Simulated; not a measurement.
# C₂H₇NbO₂: single points with varied inputs

How do the results and run time of C₂H₇NbO₂ respond when the settings are drawn wide?

Computed with an electronic-structure code, Gaussian basis. Level: the settings change from run to run.

### 1 The geometry

The geometry comes from an earlier relaxation with PBE0-D4 in a triple-zeta def2 set; it is a stationary point, not always the lowest conformer. Nb takes a core potential in def2 sets; no spin-orbit term is included.

SMILES `[CH3][Nb]([CH3])(=[O])[OH]`, 12 atoms, charge 0, spin multiplicity 1.

Atoms are counted from 1 here; the program's logs count them from 0.

Bond lengths: C1–Nb2 2.155 Å, C1–H6 1.095 Å, C1–H7 1.098 Å, C1–H8 1.093 Å, Nb2–C3 2.155 Å, Nb2–O4 1.692 Å, Nb2–O5 1.899 Å, C3–H9 1.098 Å, C3–H10 1.095 Å, C3–H11 1.093 Å, O5–H12 0.958 Å. Angles: Nb2–C1–H6 111.7°, Nb2–C1–H7 107.8°, Nb2–C1–H8 112.7°, H6–C1–H7 108.3°, H6–C1–H8 108.8°, H7–C1–H8 107.3°, C1–Nb2–C3 109.2°, C1–Nb2–O4 106.7°, C1–Nb2–O5 112.2°, C3–Nb2–O4 106.7°, C3–Nb2–O5 112.2°, O4–Nb2–O5 109.7°, Nb2–C3–H9 107.8°, Nb2–C3–H10 111.7°, Nb2–C3–H11 112.7°, H9–C3–H10 108.3°, H9–C3–H11 107.3°, H10–C3–H11 108.8° and more.

As a file:

```xyz
12

C    -1.6918    0.5204    0.5285
Nb   -0.0087   -0.0096   -0.7079
C     1.4199   -1.1071    0.4742
O    -0.5882   -1.0781   -1.8846
O     0.7692    1.5057   -1.5478
H    -1.4294    1.2919    1.2606
H    -2.0040   -0.3803    1.0730
H    -2.5514    0.8643   -0.0527
H     0.8731   -1.8845    1.0236
H     1.9247   -0.4617    1.2013
H     2.1759   -1.6093   -0.1353
H     1.1877    2.2932   -1.1990
```

### 2 wB97X/def2-TZVP

Options: charge +1, multiplicity 2, atoms shaken by 0.15 Å.

File in.yaml:

```yaml
crystal:
  periodic: [false, false, false]
  atoms:
    - {symbol: C, position_ang: [-1.699545, 0.638091, 0.349883]}
    - {symbol: Nb, position_ang: [-0.159824, 0.118032, -0.593460]}
    - {symbol: C, position_ang: [1.353585, -1.168658, 0.688623]}
    - {symbol: O, position_ang: [-0.557634, -0.947886, -1.929724]}
    - {symbol: O, position_ang: [0.611495, 1.635397, -1.458843]}
    - {symbol: H, position_ang: [-1.352366, 1.269692, 1.210235]}
    - {symbol: H, position_ang: [-1.861805, -0.585798, 1.128362]}
    - {symbol: H, position_ang: [-2.402696, 0.984009, -0.131082]}
    - {symbol: H, position_ang: [0.948250, -2.016567, 1.054792]}
    - {symbol: H, position_ang: [1.929621, -0.741222, 1.159511]}
    - {symbol: H, position_ang: [2.136188, -1.546310, -0.177750]}
    - {symbol: H, position_ang: [1.117396, 2.575976, -1.016998]}
basis:
  gaussian: {orbitals: def2-TZVP}
total_charge: 1
magnetization: {spin_polarized: true, initial_magnetization: 1}
hamiltonian: {xc: {name: wB97X}}
output: {forces: true}
```

Started as:

```console
$ dft run in.yaml --threads 4 --pin off --events-out ev --progress --plain --max-ram 11315MiB
```

The program printed:

```text
Functional definition: wB97X
  name "wB97X"
  cite "Chai & Head-Gordon, J. Chem. Phys. 128, 084106 (2008) doi:10.1063/1.2834918"
  cite "Becke, J. Chem. Phys. 107, 8554 (1997) doi:10.1063/1.475007"
  parameter omega = 0.3/bohr
  parameter cx = 0.157706
  parameter cx1 = 0.726479
  parameter cx2 = 1.04760
  parameter cx3 = -5.70635
  parameter cx4 = 13.2794
  parameter css1 = -4.33879
  parameter css2 = 18.2308
  parameter css3 = -31.7430
  parameter css4 = 17.2901
  parameter cos1 = 2.37031
  parameter cos2 = -11.3995
  parameter cos3 = 6.58405
  parameter cos4 = -3.78132
  # The coefficients of nought are those of the uniform gas.
  exchange = spin_sum(e_x_unif_sr(omega)*poly(b97_u_x, 1 - cx, cx1, cx2, cx3, cx4)) + cx*exact_x_sr(omega)
      + exact_x_lr(omega)
  correlation = spin_sum(e_c_pw_same_spin*poly(b97_u_same, 1, css1, css2, css3, css4))
      + integral(e_c_pw_opposite_spin*poly(b97_u_opposite, 1, cos1, cos2, cos3, cos4))
1312 factors; their error is unknown
368 factors; integrals over basis functions are off by at most 9.4e-6 eV
mean field evaluation 1: about -7795.4644 eV, gradient 8.4e1 eV
mean field evaluation 2: about -7643.8225 eV, gradient 2.1e2 eV
mean field evaluation 4: about -7819.7682 eV, gradient 2.0e1 eV
mean field evaluation 8: about -7821.1955 eV, gradient 6.0e-1 eV
mean field evaluation 16: about -7821.2514 eV, gradient 3.8e-2 eV
mean field evaluation 32: about -7821.2516 eV, gradient 9.1e-5 eV
mean field -7821.25160977 eV, -287.4256952242 hartree, gradient 4.3e-5 eV, S^2 0.757305; 4 other end points of the search recorded, 0 dependent functions left out
the calculation of the forces begins
reference -7821.25156460 eV, -287.4256935643 hartree; 24, 23 occupied and 182, 183 virtual orbitals, 1312 factors
Total energy: -7821.25156460 eV, -287.4256935643 hartree
Atom 0 at    -1.699545     0.638091     0.349883 Å, force     3.688386    -4.685172     9.976531 eV/Å
Atom 1 at    -0.159824     0.118032    -0.593460 Å, force     4.673274    -3.426234    -6.751554 eV/Å
Atom 2 at     1.353585    -1.168658     0.688623 Å, force    -4.013663    -7.886631   -11.614529 eV/Å
Atom 3 at    -0.557634    -0.947886    -1.929724 Å, force     0.303626     2.551888     3.248355 eV/Å
Atom 4 at     0.611495     1.635397    -1.458843 Å, force     1.965987     3.477245     2.991594 eV/Å
Atom 5 at    -1.352366     1.269692     1.210235 Å, force    -0.370988     0.055362    -0.777334 eV/Å
Atom 6 at    -1.861805    -0.585798     1.128362 Å, force     0.120318     3.350331    -2.798170 eV/Å
Atom 7 at    -2.402696     0.984009    -0.131082 Å, force    -8.274091     3.111015    -4.222468 eV/Å
Atom 8 at     0.948250    -2.016567     1.054792 Å, force    -2.499742    -2.392938     1.471837 eV/Å
Atom 9 at     1.929621    -0.741222     1.159511 Å, force     9.528272     8.987975     9.771544 eV/Å
Atom 10 at     2.136188    -1.546310    -0.177750 Å, force    -2.640398     1.174514     0.829402 eV/Å
Atom 11 at     1.117396     2.575976    -1.016998 Å, force    -2.480981    -4.317354    -2.125208 eV/Å
Dipole moment:     0.617186     0.104114     1.445639 e Å
```

Wall time 20 s (4 threads of Arm Neoverse V2, shared host); peak memory 0.96 GiB.

Largest force 16.342 eV/Å, ⟨S²⟩ 0.757.

### 3 B3LYP5/ANO-RCC-VTZP

Set apart from the defaults: a point charge of -1.00 e beside it, high accuracy.

File in.yaml:

```yaml
crystal:
  periodic: [false, false, false]
  atoms:
    - {symbol: C, position_ang: [-1.691807, 0.520368, 0.528536]}
    - {symbol: Nb, position_ang: [-0.008652, -0.009581, -0.707889]}
    - {symbol: C, position_ang: [1.419918, -1.107119, 0.474161]}
    - {symbol: O, position_ang: [-0.588171, -1.078063, -1.884603]}
    - {symbol: O, position_ang: [0.769154, 1.505666, -1.547804]}
    - {symbol: H, position_ang: [-1.429354, 1.291933, 1.260575]}
    - {symbol: H, position_ang: [-2.004040, -0.380267, 1.073049]}
    - {symbol: H, position_ang: [-2.551448, 0.864324, -0.052702]}
    - {symbol: H, position_ang: [0.873104, -1.884477, 1.023568]}
    - {symbol: H, position_ang: [1.924671, -0.461722, 1.201322]}
    - {symbol: H, position_ang: [2.175878, -1.609286, -0.135329]}
    - {symbol: H, position_ang: [1.187749, 2.293226, -1.198984]}
basis:
  gaussian: {orbitals: ANO-RCC-VTZP, point_charges: [{charge: -1.00, position_ang: [5.641, -0.728, -0.228]}]}
hamiltonian: {xc: {name: B3LYP5}}
accuracy: high
```

Same command.

The program printed:

```text
Functional definition: B3LYP5
  name "B3LYP5"
  cite "Stephens, Devlin, Chabalowski & Frisch, J. Phys. Chem. 98, 11623 (1994) doi:10.1021/j100096a001"
  cite "Becke, Phys. Rev. A 38, 3098 (1988) doi:10.1103/PhysRevA.38.3098"
  cite "Lee, Yang & Parr, Phys. Rev. B 37, 785 (1988) doi:10.1103/PhysRevB.37.785"
  cite "Vosko, Wilk & Nusair, Can. J. Phys. 58, 1200 (1980) doi:10.1139/p80-159"
  parameter a0 = 0.2
  parameter ax = 0.72
  parameter ac = 0.81
  exchange = (1 - a0 - ax)*slater_x + ax*b88_x + a0*exact_x
  correlation = (1 - ac)*vwn5_c + ac*lyp_c
5560 factors; integrals over basis functions are off by at most 4.5e-9 eV
mean field evaluation 1: about -110191.8712 eV, gradient 1.2e2 eV
mean field evaluation 2: about -109988.3627 eV, gradient 3.4e2 eV
mean field evaluation 4: about -110215.6099 eV, gradient 4.2e1 eV
mean field evaluation 8: about -110218.5537 eV, gradient 7.7e-1 eV
mean field evaluation 16: about -110218.6652 eV, gradient 2.4e-3 eV
mean field -110218.66520853 eV, -4050.4612375188 hartree, gradient 7.5e-8 eV, S^2 0.000000; 0 other end points of the search recorded, 0 dependent functions left out
reference -110218.66526730 eV, -4050.4612396788 hartree; 38, 38 occupied and 248, 248 virtual orbitals, 5560 factors
Total energy: -110218.66526730 eV, -4050.4612396788 hartree
Relativity: scalar
```

Wall time 1.9 min (4 threads of Arm Neoverse V2, shared host); peak memory 3.4 GiB.

### 4 wPBEh/cc-pVTZ-DK

Set apart from the defaults: charge +1, multiplicity 2, coordinates scaled by 1.05, finite nuclei.

File in.yaml:

```yaml
crystal:
  periodic: [false, false, false]
  atoms:
    - {symbol: C, position_ang: [-1.776397, 0.546386, 0.554963]}
    - {symbol: Nb, position_ang: [-0.009085, -0.010060, -0.743284]}
    - {symbol: C, position_ang: [1.490914, -1.162475, 0.497869]}
    - {symbol: O, position_ang: [-0.617580, -1.131966, -1.978833]}
    - {symbol: O, position_ang: [0.807611, 1.580949, -1.625194]}
    - {symbol: H, position_ang: [-1.500822, 1.356529, 1.323603]}
    - {symbol: H, position_ang: [-2.104242, -0.399280, 1.126701]}
    - {symbol: H, position_ang: [-2.679021, 0.907540, -0.055337]}
    - {symbol: H, position_ang: [0.916759, -1.978701, 1.074746]}
    - {symbol: H, position_ang: [2.020905, -0.484808, 1.261388]}
    - {symbol: H, position_ang: [2.284671, -1.689750, -0.142095]}
    - {symbol: H, position_ang: [1.247136, 2.407888, -1.258933]}
basis:
  gaussian: {orbitals: cc-pVTZ-DK, nuclear_model: gaussian}
total_charge: 1
magnetization: {spin_polarized: true, initial_magnetization: 1}
hamiltonian: {xc: {name: wPBEh}}
```

Same command.

The program printed:

```text
Functional definition: wPBEh
  name "wPBEh"
  cite "Heyd, Scuseria & Ernzerhof, J. Chem. Phys. 118, 8207 (2003) doi:10.1063/1.1564060"
  cite "Krukau, Vydrov, Izmaylov & Scuseria, J. Chem. Phys. 125, 224106 (2006) doi:10.1063/1.2404663"
  cite "Heyd & Scuseria, J. Chem. Phys. 120, 7274 (2004) doi:10.1063/1.1668634"
  cite "Ernzerhof & Perdew, J. Chem. Phys. 109, 3313 (1998) doi:10.1063/1.476928"
  cite "Perdew, Burke & Ernzerhof, Phys. Rev. Lett. 77, 3865 (1996) doi:10.1103/PhysRevLett.77.3865"
  parent pbe
  parameter a = 0.25
  parameter omega = 0.11/bohr
  exchange = wpbe_x - a*pbe_x_sr(omega) + a*exact_x_sr(omega)
  correlation = pbe_c
1807 factors; their error is unknown
137 factors; integrals over basis functions are off by at most 6.9e-7 eV
mean field evaluation 1: about -110164.4678 eV, gradient 9.3e1 eV
mean field evaluation 2: about -109792.1087 eV, gradient 2.8e2 eV
mean field evaluation 4: about -110186.0451 eV, gradient 5.1e1 eV
mean field evaluation 8: about -110195.7011 eV, gradient 1.4e0 eV
mean field evaluation 16: about -110196.1210 eV, gradient 7.6e-2 eV
mean field evaluation 32: about -110196.1211 eV, gradient 3.7e-5 eV
mean field evaluation 64: about -110195.8375 eV, gradient 1.6e-2 eV
mean field -110196.12105562 eV, -4049.6327551805 hartree, gradient 2.7e-5 eV, S^2 0.777193; 8 other end points of the search recorded, 0 dependent functions left out
reference -110196.12112189 eV, -4049.6327576160 hartree; 38, 37 occupied and 257, 258 virtual orbitals, 1807 factors
Total energy: -110196.12112189 eV, -4049.6327576160 hartree
Relativity: scalar
```

It took 55 s on 4 threads of Arm Neoverse V2, shared host; peak memory 2.1 GiB.

⟨S²⟩ 0.777.

### 5 B2GP-PLYP/def2-TZVP

Set apart from the defaults: atoms shaken by 0.03 Å, high accuracy.

File in.yaml:

```yaml
crystal:
  periodic: [false, false, false]
  atoms:
    - {symbol: C, position_ang: [-1.719023, 0.508763, 0.551538]}
    - {symbol: Nb, position_ang: [-0.014520, 0.002397, -0.700649]}
    - {symbol: C, position_ang: [1.375101, -1.170392, 0.457446]}
    - {symbol: O, position_ang: [-0.622137, -1.109456, -1.910741]}
    - {symbol: O, position_ang: [0.775558, 1.528387, -1.567358]}
    - {symbol: H, position_ang: [-1.416943, 1.245930, 1.259709]}
    - {symbol: H, position_ang: [-2.016657, -0.361674, 1.047844]}
    - {symbol: H, position_ang: [-2.540706, 0.866241, -0.086662]}
    - {symbol: H, position_ang: [0.925867, -1.891431, 0.983922]}
    - {symbol: H, position_ang: [1.890106, -0.426295, 1.222023]}
    - {symbol: H, position_ang: [2.133889, -1.600487, -0.164802]}
    - {symbol: H, position_ang: [1.190998, 2.332900, -1.195230]}
basis:
  gaussian: {orbitals: def2-TZVP}
hamiltonian: {xc: {name: B2GP-PLYP}}
accuracy: high
output: {forces: true}
```

The command is unchanged.

The program printed:

```text
Functional definition: B2GP-PLYP
  name "B2GP-PLYP"
  cite "Karton, Tarnopolsky, Lamère, Schatz & Martin, J. Phys. Chem. A 112, 12868 (2008) doi:10.1021/jp801805p"
  cite "Becke, Phys. Rev. A 38, 3098 (1988) doi:10.1103/PhysRevA.38.3098"
  cite "Lee, Yang & Parr, Phys. Rev. B 37, 785 (1988) doi:10.1103/PhysRevB.37.785"
  parameter a = 0.65
  parameter c = 0.36
  exchange = (1 - a)*b88_x + a*exact_x
  correlation = (1 - c)*lyp_c + c*(mp2_os + mp2_ss)
3850 factors; integrals over basis functions are off by at most 1.8e-8 eV
mean field evaluation 1: about -7797.8710 eV, gradient 9.3e1 eV
mean field evaluation 2: about -7797.9665 eV, gradient 9.3e1 eV
mean field evaluation 4: about -7811.7377 eV, gradient 3.6e1 eV
mean field evaluation 8: about -7814.3640 eV, gradient 8.2e-1 eV
mean field evaluation 16: about -7814.3907 eV, gradient 1.7e-3 eV
mean field evaluation 32: about -7814.3907 eV, gradient 6.5e-8 eV
mean field -7814.39072767 eV, -287.1735624577 hartree, gradient 6.5e-8 eV, S^2 0.000000; 0 other end points of the search recorded, 0 dependent functions left out
4 core orbitals not correlated: weight in the atoms' cores, before any rotation towards them, 1.000 or more for the frozen orbitals, at most 0.000 for the correlated occupied ones
reference -7814.39075414 eV, -287.1735634304 hartree; 20, 20 occupied and 182, 182 virtual orbitals, 3850 factors
second order -40.09449488 eV of doubles, -0.00000000 eV of singles
the calculation of the forces begins
Total energy: -7828.82477230 eV, -287.7040038140 hartree
Atom 0 at    -1.719023     0.508763     0.551538 Å, force     0.445491     0.804289    -1.839151 eV/Å
Atom 1 at    -0.014520     0.002397    -0.700649 Å, force    -0.696845    -1.040467    -1.458481 eV/Å
Atom 2 at     1.375101    -1.170392     0.457446 Å, force     2.320071     4.628127    -0.229536 eV/Å
Atom 3 at    -0.622137    -1.109456    -1.910741 Å, force     0.584307     1.215999     1.228900 eV/Å
Atom 4 at     0.775558     1.528387    -1.567358 Å, force     0.291773     0.521190     0.542113 eV/Å
Atom 5 at    -1.416943     1.245930     1.259709 Å, force     0.056008     0.716617     0.598310 eV/Å
Atom 6 at    -2.016657    -0.361674     1.047844 Å, force    -0.605584    -1.465681     0.850363 eV/Å
Atom 7 at    -2.540706     0.866241    -0.086662 Å, force     0.186449    -0.025542     0.348669 eV/Å
Atom 8 at     0.925867    -1.891431     0.983922 Å, force    -1.840119    -2.888747     2.090061 eV/Å
Atom 9 at     1.890106    -0.426295     1.222023 Å, force    -0.876024    -1.452756    -1.441136 eV/Å
Atom 10 at     2.133889    -1.600487    -0.164802 Å, force     0.536992    -0.222340    -0.329710 eV/Å
Atom 11 at     1.190998     2.332900    -1.195230 Å, force    -0.402518    -0.790689    -0.360401 eV/Å
Dipole moment:     0.263222     0.462456     0.585902 e Å
```

Run time: 37 s. Hardware: 4 threads of Arm Neoverse V2, shared host; peak memory 1.3 GiB.

Largest force 5.182 eV/Å, dipole 3.80 D.

### 6 r2SCAN/x2c-TZVPPall

Set apart from the defaults: coordinates scaled by 1.25, rVV10 dispersion.

File in.yaml:

```yaml
crystal:
  periodic: [false, false, false]
  atoms:
    - {symbol: C, position_ang: [-2.114758, 0.650459, 0.660670]}
    - {symbol: Nb, position_ang: [-0.010816, -0.011977, -0.884862]}
    - {symbol: C, position_ang: [1.774897, -1.383899, 0.592701]}
    - {symbol: O, position_ang: [-0.735214, -1.347579, -2.355754]}
    - {symbol: O, position_ang: [0.961442, 1.882082, -1.934755]}
    - {symbol: H, position_ang: [-1.786693, 1.614916, 1.575718]}
    - {symbol: H, position_ang: [-2.505050, -0.475333, 1.341311]}
    - {symbol: H, position_ang: [-3.189310, 1.080404, -0.065877]}
    - {symbol: H, position_ang: [1.091379, -2.355596, 1.279460]}
    - {symbol: H, position_ang: [2.405839, -0.577153, 1.501653]}
    - {symbol: H, position_ang: [2.719847, -2.011607, -0.169161]}
    - {symbol: H, position_ang: [1.484686, 2.866533, -1.498730]}
basis:
  gaussian: {orbitals: x2c-TZVPPall}
hamiltonian: {xc: {name: r2SCAN}, dispersion: rvv10}
output: {forces: true}
```

Launched as before.

The program printed:

```text
Functional definition: r2SCAN+rVV10
  name "r2SCAN+rVV10"
  cite "Furness, Kaplan, Ning, Perdew & Sun, J. Phys. Chem. Lett. 11, 8208 (2020) doi:10.1021/acs.jpclett.0c02405"
  cite "Furness, Kaplan, Ning, Perdew & Sun, J. Phys. Chem. Lett. 11, 9248 (2020) doi:10.1021/acs.jpclett.0c03077"
  cite "Vydrov & Van Voorhis, J. Chem. Phys. 133, 244103 (2010) doi:10.1063/1.3521275"
  cite "Sabatini, Gorni & de Gironcoli, Phys. Rev. B 87, 041108(R) (2013) doi:10.1103/PhysRevB.87.041108"
  cite "Ning et al., Phys. Rev. B 106, 075422 (2022) doi:10.1103/PhysRevB.106.075422"
  parent "r2scan"
  parameter k0 = 0.174
  parameter k1 = 0.065
  parameter a1 = 4.9479
  exchange = r2scan_x(k0 = k0, k1 = k1, a1 = a1)
  correlation = r2scan_c + rvv10(11.95, 0.0093)
1607 factors; their error is unknown
mean field evaluation 1: about -110169.5202 eV, gradient 1.3e2 eV
mean field evaluation 2: about -109571.3285 eV, gradient 4.8e2 eV
mean field evaluation 4: about -110065.9136 eV, gradient 1.9e2 eV
mean field evaluation 8: about -110208.5054 eV, gradient 8.7e-2 eV
mean field -110208.48485547 eV, -4050.0871164444 hartree, gradient 1.9e-5 eV, S^2 0.000000; 0 other end points of the search recorded, 0 dependent functions left out
the calculation of the forces begins
reference -110208.48488183 eV, -4050.0871174133 hartree; 38, 38 occupied and 263, 263 virtual orbitals, 1607 factors
Total energy: -110208.48488183 eV, -4050.0871174133 hartree
Relativity: scalar
Atom 0 at    -2.114758     0.650459     0.660670 Å, force    -1.352118     0.104978     1.048763 eV/Å
Atom 1 at    -0.010816    -0.011977    -0.884862 Å, force    -1.290443    -2.321533    -4.347583 eV/Å
Atom 2 at     1.774897    -1.383899     0.592701 Å, force     0.885513    -1.065380     1.010165 eV/Å
Atom 3 at    -0.735214    -1.347579    -2.355754 Å, force     2.913017     5.369737     5.947207 eV/Å
Atom 4 at     0.961442     1.882082    -1.934755 Å, force     0.614140     1.055602     3.380688 eV/Å
Atom 5 at    -1.786693     1.614916     1.575718 Å, force    -1.013284    -3.093616    -2.948031 eV/Å
Atom 6 at    -2.505050    -0.475333     1.341311 Å, force     1.267370     3.580642    -2.159294 eV/Å
Atom 7 at    -3.189310     1.080404    -0.065877 Å, force     3.542991    -1.392742     2.307452 eV/Å
Atom 8 at     1.091379    -2.355596     1.279460 Å, force     2.159268     3.111732    -2.178008 eV/Å
Atom 9 at     2.405839    -0.577153     1.501653 Å, force    -2.046432    -2.555476    -2.927421 eV/Å
Atom 10 at     2.719847    -2.011607    -0.169161 Å, force    -3.097755     2.085054     2.423575 eV/Å
Atom 11 at     1.484686     2.866533    -1.498730 Å, force    -2.582268    -4.879000    -1.557513 eV/Å
Dipole moment:     0.239681     0.430975     0.802937 e Å
```

Run time: 11 s. Hardware: 4 threads of Arm Neoverse V2, shared host; peak memory 0.51 GiB.

Largest force 8.526 eV/Å, dipole 4.53 D.

### 7 r2SCANh/def2-TZVPD

Options: multiplicity 3, finite nuclei.

File in.yaml:

```yaml
crystal:
  periodic: [false, false, false]
  atoms:
    - {symbol: C, position_ang: [-1.691807, 0.520368, 0.528536]}
    - {symbol: Nb, position_ang: [-0.008652, -0.009581, -0.707889]}
    - {symbol: C, position_ang: [1.419918, -1.107119, 0.474161]}
    - {symbol: O, position_ang: [-0.588171, -1.078063, -1.884603]}
    - {symbol: O, position_ang: [0.769154, 1.505666, -1.547804]}
    - {symbol: H, position_ang: [-1.429354, 1.291933, 1.260575]}
    - {symbol: H, position_ang: [-2.004040, -0.380267, 1.073049]}
    - {symbol: H, position_ang: [-2.551448, 0.864324, -0.052702]}
    - {symbol: H, position_ang: [0.873104, -1.884477, 1.023568]}
    - {symbol: H, position_ang: [1.924671, -0.461722, 1.201322]}
    - {symbol: H, position_ang: [2.175878, -1.609286, -0.135329]}
    - {symbol: H, position_ang: [1.187749, 2.293226, -1.198984]}
basis:
  gaussian: {orbitals: def2-TZVPD, nuclear_model: gaussian}
magnetization: {spin_polarized: true, initial_magnetization: 2}
hamiltonian: {xc: {name: r2SCANh}}
```

The command is unchanged.

The program printed:

```text
Functional definition: r2SCANh
  name "r2SCANh"
  cite "Bursch, Neugebauer, Ehlert & Grimme, J. Chem. Phys. 156, 134105 (2022) doi:10.1063/5.0086040"
  cite "Furness, Kaplan, Ning, Perdew & Sun, J. Phys. Chem. Lett. 11, 8208 (2020) doi:10.1021/acs.jpclett.0c02405"
  cite "Furness, Kaplan, Ning, Perdew & Sun, J. Phys. Chem. Lett. 11, 9248 (2020) doi:10.1021/acs.jpclett.0c03077"
  parent r2scan
  parameter a = 0.1
  parameter k0 = 0.174
  parameter k1 = 0.065
  parameter a1 = 4.9479
  exchange = (1 - a)*r2scan_x(k0 = k0, k1 = k1, a1 = a1) + a*exact_x
  correlation = r2scan_c
1391 factors; their error is unknown
mean field evaluation 1: about -7813.1346 eV, gradient 7.1e1 eV
mean field evaluation 2: about -7694.6603 eV, gradient 1.8e2 eV
mean field evaluation 4: about -7830.6101 eV, gradient 1.6e1 eV
mean field evaluation 8: about -7831.5055 eV, gradient 1.1e0 eV
mean field evaluation 16: about -7831.5055 eV, gradient 8.7e-3 eV
mean field evaluation 32: about -7831.5055 eV, gradient 4.1e-5 eV
mean field -7831.50554120 eV, -287.8025202539 hartree, gradient 3.0e-5 eV, S^2 2.006309; 6 other end points of the search recorded, 0 dependent functions left out
reference -7831.50556735 eV, -287.8025212151 hartree; 25, 23 occupied and 232, 234 virtual orbitals, 1391 factors
Total energy: -7831.50556735 eV, -287.8025212151 hartree
```

Wall time 48 s (4 threads of Arm Neoverse V2, shared host); peak memory 1.4 GiB.

⟨S²⟩ 2.006.

[end of part 1 of 2]
